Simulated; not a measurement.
# 2 structures of ZnCu: ranking of polymorphs by energy from a Python script

Which structure of ZnCu is lowest? Wanted for 2 structures of ZnCu: a ranking of polymorphs by energy.

All numbers are computed with an electronic-structure code, driven from Python. Level of theory: DFT PBEsol, plane waves, PAW.

### 1 Starting point

ZnCu Pm-3m: It takes space group Pm-3m (No. 221, cubic). The conventional cell has a = 2.945 Å, b = 2.945 Å, c = 2.945 Å, α = 90.00°, β = 90.00°, γ = 90.00°. Around Zn (site symmetry m-3m) lie 8 Cu at 2.55 Å. Cu (site symmetry m-3m) has 8 Zn at 2.55 Å as nearest neighbours.

ZnCu Cmmm: The structure is orthorhombic, space group Cmmm (No. 65). The conventional cell has a = 2.976 Å, b = 4.243 Å, c = 4.141 Å, α = 90.00°, β = 90.00°, γ = 90.00°. Zn (site symmetry mmm) has 4 Cu at 2.55 Å and 4 Zn at 2.59 Å as nearest neighbours. Around Cu (site symmetry mmm) lie 4 Zn at 2.55 Å and 4 Cu at 2.59 Å.

No structure file is read: the coordinates are typed or built in the script.

### 2 The script

The input, zncu_polymorphs.py:

```python
"""Which structure of ZnCu is lowest in energy, after relaxing cells and atoms."""

import warnings

import dft
import numpy as np
import spglib


def solve(name, crystal):
    calc = (
        crystal.calculation()
        .accuracy("medium")
        .basis(470)
        .functional("pbesol")
        .scf(tolerance=1e-08, extra_bands=12, self_checks="high")
        .kpoints(spacing=0.26)
        .occupations("cold", width=0.05)
        .stress()
        .band_table()
    )
    calc = calc.relax(force_tolerance=0.02, cell=True)
    return calc.run(threads=1, backend="cpu")


def space_group(outcome):
    sites = outcome.report["lattice"]["sites"]
    kinds = sorted({site["symbol"] for site in sites})
    cell = (outcome.lattice.cell_ang, [site["position_frac"] for site in sites], [kinds.index(site["symbol"]) for site in sites])
    return spglib.get_spacegroup(cell, symprec=0.01)


def pressure_gpa(outcome):
    return float(np.trace(outcome.report["stress_gpa"]) / 3)


def volume_per_atom(outcome):
    return abs(np.linalg.det(outcome.lattice.cell_ang)) / len(outcome.lattice.sites)

warnings.simplefilter("ignore", dft.DeckWarning)

phases = {}
pm_3m = (
    dft.Lattice.from_parameters(2.945, 2.945, 2.945, alpha=90.0, beta=90.0, gamma=90.0)
    .atom("Zn", [0.5, 0.5, 0.5])
    .atom("Cu", [0.0, 0.0, 0.0])
)
phases["Pm-3m"] = pm_3m
cmmm = (
    dft.Lattice.from_parameters(2.976078, 4.242558, 4.140746, alpha=90, beta=90, gamma=90)
    .space_group(65, hermann_mauguin="Cmmm")
    .atom("Zn", [0.5, 0.0, 0.5])
    .atom("Cu", [0.0, 0.0, 0.0])
    .primitive()
)
phases["Cmmm"] = cmmm

done = {}
for name, crystal in phases.items():
    try:
        done[name] = solve(name, crystal)
    except dft.NonConvergedError as error:
        print(name, "did not converge:", str(error)[:120])

energy = {name: o.report["energy_sigma0_ev"] / len(o.lattice.sites) for name, o in done.items()}
lowest = min(energy.values())
rows = [(name, len(o.lattice.sites), 1000 * (energy[name] - lowest), space_group(o), pressure_gpa(o), volume_per_atom(o)) for name, o in done.items()]
rows.sort(key=lambda row: row[2])
print("     phase       atoms  dE (meV/atom)  space group     P (GPa)  V (A^3/atom)")
for row in rows:
    print(f"{str(row[0]):>10}  {row[1]:10d}  {row[2]:13.1f}  {str(row[3]):>11}  {row[4]:10.2f}  {row[5]:12.3f}")
print("order:", " < ".join(row[0] for row in rows))
```

### 3 The calls as engine input

The package turns the script's settings into the engine's input (first run):

```yaml
crystal:
  lattice:
    a: 2.945
    b: 2.945
    c: 2.945
    alpha: 90.0
    beta: 90.0
    gamma: 90.0
  atoms:
    - { symbol: Zn, position: [0.5, 0.5, 0.5] }
    - { symbol: Cu, position: [0.0, 0.0, 0.0] }
accuracy: medium
basis:
  ecutwfc: 470.0
kpoints:
  mp_grid:
    kspacing: 0.26
hamiltonian:
  xc: pbesol
scf:
  n_extra_bands: 12
  self_checks: high
  convergence:
    dr2_threshold: 1.0e-08
  occupations:
    method: cold
    width: 0.05
relax:
  f_tol: 0.02
  cell: {}
output:
  stress: true
  eigenvalues: true
```

### 4 Launch

On the command line:

```sh
python zncu_polymorphs.py
```

What it wrote:

```text
     phase       atoms  dE (meV/atom)  space group     P (GPa)  V (A^3/atom)
     Pm-3m           2            0.0  Pm-3m (221)       -0.01        12.320
      Cmmm           2           44.1    Cmmm (65)       -0.01        12.362
order: Pm-3m < Cmmm
```

Wall time 36 s (1 thread of Arm Neoverse V2, shared host); peak memory 0.51 GiB.

### 5 Inputs of later runs

The engine's inputs for the other runs:

Run 2, against run 1:

```diff
@@ -3,3 +3,3 @@
-    a: 2.945
-    b: 2.945
-    c: 2.945
+    a: 2.976078
+    b: 4.242558
+    c: 4.140746
@@ -8,0 +9,3 @@
+  space_group: 65
+  setting:
+    hermann_mauguin: Cmmm
@@ -10 +13 @@
-    - { symbol: Zn, position: [0.5, 0.5, 0.5] }
+    - { symbol: Zn, position: [0.5, 0.0, 0.5] }
@@ -11,0 +15 @@
+  reduce_to_primitive: true
```

Lines on the test bed's own set-up are left out of the output.

### 6 The engine's runs

The 2 runs, in the order started:

```csv
run,space group at the end,energy from run 1 (meV/atom),final volume (Å³/atom),pressure (GPa),SCF cycles in all,CPU time (s)
1,Pm-3m,0.00,12.32,-0.01,27,7.5
2,Cmmm,44.09,12.36,-0.01,34,27
```

Energies are extrapolated to zero smearing width, as in the script. 

### 7 The relaxation of run 1, step by step

Relaxation path:

| step | E - E(step 1) (eV/cell) | largest force component (eV/Å) | pressure (GPa) | volume (Å³) |
| --- | --- | --- | --- | --- |
| 1 | 0.0000 | 0.0000 | -4.51 | 25.54 |
| 2 | -0.0114 | 0.0000 | -1.86 | 24.99 |
| 3 | -0.0137 | 0.0000 | 0.15 | 24.61 |
| 4 | -0.0137 | 0.0000 | 0.00 | 24.64 |
| 5 | -0.0132 | 0.0000 | -0.01 | 24.64 |

Step 1 is the start. Step 5 repeats the geometry before it on a plane-wave basis chosen anew for that cell, so its energy need not be comparable with the rows above.

|  | before | after | change |
| --- | --- | --- | --- |
| a (Å) | 2.945 | 2.910 | -1.2 % |
| b (Å) | 2.945 | 2.910 | -1.2 % |
| c (Å) | 2.945 | 2.910 | -1.2 % |
| volume (Å³/atom) | 12.77 | 12.32 | -3.5 % |
| shortest distance (Å) | 2.550 | 2.520 | -1.2 % |
| space group (0.01 Å) | Pm-3m | Pm-3m | same |

Forces and stress were held to the start's 48 operations: a distortion of lower symmetry was not tested.

### 8 The relaxation of run 2, step by step

Relaxation path:

| step | energy from step 1 (eV/cell) | largest force component (eV/Å) | pressure (GPa) | volume (Å³) |
| --- | --- | --- | --- | --- |
| 1 | 0.0000 | 0.0000 | -6.45 | 26.14 |
| 2 | -0.0290 | 0.0000 | -2.60 | 25.24 |
| 3 | -0.0348 | 0.0000 | 0.64 | 24.61 |
| 4 | -0.0350 | 0.0000 | -0.03 | 24.73 |
| 5 | -0.0350 | 0.0000 | 0.00 | 24.72 |
| 6 | -0.0343 | 0.0000 | -0.01 | 24.72 |

Step 1 is the start. Step 6 repeats the geometry before it on a plane-wave basis chosen anew for that cell, so its energy need not be comparable with the rows above.

Lengths and angles in the start's conventional setting:

|  | before | after | change |
| --- | --- | --- | --- |
| a (Å) | 2.976 | 2.954 | -0.7 % |
| b (Å) | 4.243 | 4.099 | -3.4 % |
| c (Å) | 4.141 | 4.083 | -1.4 % |
| volume (Å³/atom) | 13.07 | 12.36 | -5.4 % |
| shortest distance (Å) | 2.550 | 2.520 | -1.2 % |
| space group (0.01 Å) | Cmmm | Cmmm | same |

Forces and stress were held to the start's 8 operations: a distortion of lower symmetry was not tested.

### 9 Results

| quantity | value |
| --- | --- |
| runs compared | 2 |
| lowest | run 1 (Pm-3m) |
| next above it by | 44.1 meV/atom |
| moves of the relaxation of run 1 | 3 |
| energy gained in run 1 (ahead of the last change of basis) | 6.8 meV/atom |
| last largest force component of run 1 | 0.0000 eV/Å |
| relaxed conventional cell of run 1 | a = 2.910 Å, b = 2.910 Å, c = 2.910 Å, α = 90.00°, β = 90.00°, γ = 90.00° |
| space group at the end of run 1 | Pm-3m |
| moves of the relaxation of run 2 | 4 |
| energy gained in run 2 (ahead of the last change of basis) | 17.5 meV/atom |
| last largest force component of run 2 | 0.0000 eV/Å |
| relaxed conventional cell of run 2 | a = 2.954 Å, b = 4.099 Å, c = 4.083 Å, α = 90.00°, β = 90.00°, γ = 90.00° |
| space group at the end of run 2 | Cmmm |

What this shows: By space group at the end of each run: Pm-3m (+0 meV an atom, 12.3 Å³) and Cmmm (+44 meV an atom, 12.4 Å³). In run 1, the volume shrank by 3.5 % over 3 moves, and the space group stayed Pm-3m. In run 2, over 4 moves the cell shrank by 5.4 % in volume, and the space group stayed Cmmm. No spin polarisation was allowed. For the metals among these cells the mesh is coarse, so their volumes and pressures are rough. The program warned that this SCF threshold is loose for forces or stresses. Pressure is positive in compression. The ranking holds among these structures alone, at zero temperature; the ground state may be another structure. Differences under about 40 meV an atom lie within the error of mesh and functional.
